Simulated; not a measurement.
Set up this calculation, as the native input.

| Item | Value |
| --- | --- |
| Task | projected density of states |
| Functional | PBEsol |
| Potentials or basis | built-in PAW |
| Cutoff | 420 eV (not typed: the program's choice for these potentials) |
| k mesh | 9 × 9 × 9 |
| Occupations | fermi-dirac, width 0.05 eV |
| Spin | no spin polarisation |
| Hubbard terms | Zr d U = 6 eV |
| Hubbard projectors | ortho-atomic (the default) |
| Double counting | fll (the default) |

The system is Zr2BN.

```
Zr N B
1.0
     1.66778    0.96289    5.53544
    -1.66778    0.96289    5.53544
     0.00000   -1.92579    5.53544
Zr N B
2 1 1
Direct
  0.74754 0.74754 0.74754
  0.25246 0.25246 0.25246
  0.00000 0.00000 0.00000
  0.50000 0.50000 0.50000
```

The cell comes from a database or a generator and needn't be the stable form of this composition.

The input as run:

input.yaml

```yaml
crystal:
  lattice:
    - [1.6677790856, 0.962892704, 5.5354392023]
    - [-1.6677790856, 0.962892704, 5.5354392023]
    - [0.0, -1.925785408, 5.5354392023]
  atoms:
    - { symbol: Zr, position: [0.74753582, 0.74753582, 0.74753582] }
    - { symbol: Zr, position: [0.25246418, 0.25246418, 0.25246418] }
    - { symbol: "N", position: [0.0, 0.0, 0.0] }
    - { symbol: B, position: [0.5, 0.5, 0.5] }
hamiltonian:
  xc: pbesol
  pseudopotentials: { kind: paw }
  hubbard: { sites: [{ species: Zr, l: d, u_eff: 6.0 }] }
kpoints:
  mp_grid: { grid: [9, 9, 9] }
scf:
  occupations: { method: fermi_dirac, width: 0.05 }
  n_extra_bands: 10
output:
  forces: true
  stress: true
  eigenvalues: true
  dos: { projected: true, de: 0.05, nscf_kmesh: { grid: [14, 14, 14] } }
  write_density: true
  write_potential: true
  elf: true
  volumetric_format: npy
```

Potentials or basis: built-in PAW.

Run with:

```sh
$ dft run input.yaml --threads 2 --pin off --max-ram 5632MiB --backend cpu --events-out ev --progress --plain --runs-dir out
```

Results of the run:

```
Pressure                             : 3.6 GPa
Largest force                        : 0.499 eV/Å
Band gap on the k mesh               : none (metal or under the smearing width)
Density of states at the Fermi level : 0.85 states/eV per cell
```

Caveat: U without spin polarisation on a metal has little footing; the PAW data sets come from PBE, with cores solved anew for the run's functional, which leaves a small shift of forces and pressure; the density of states is complete only up to the lowest level of the last band computed.

Run time: 15 s on 2 threads of Intel(R) Xeon(R) Platinum 8259CL CPU @ 2.50GHz (Skylake/Cascade Lake), on a shared host, peak memory 0.72 GiB.
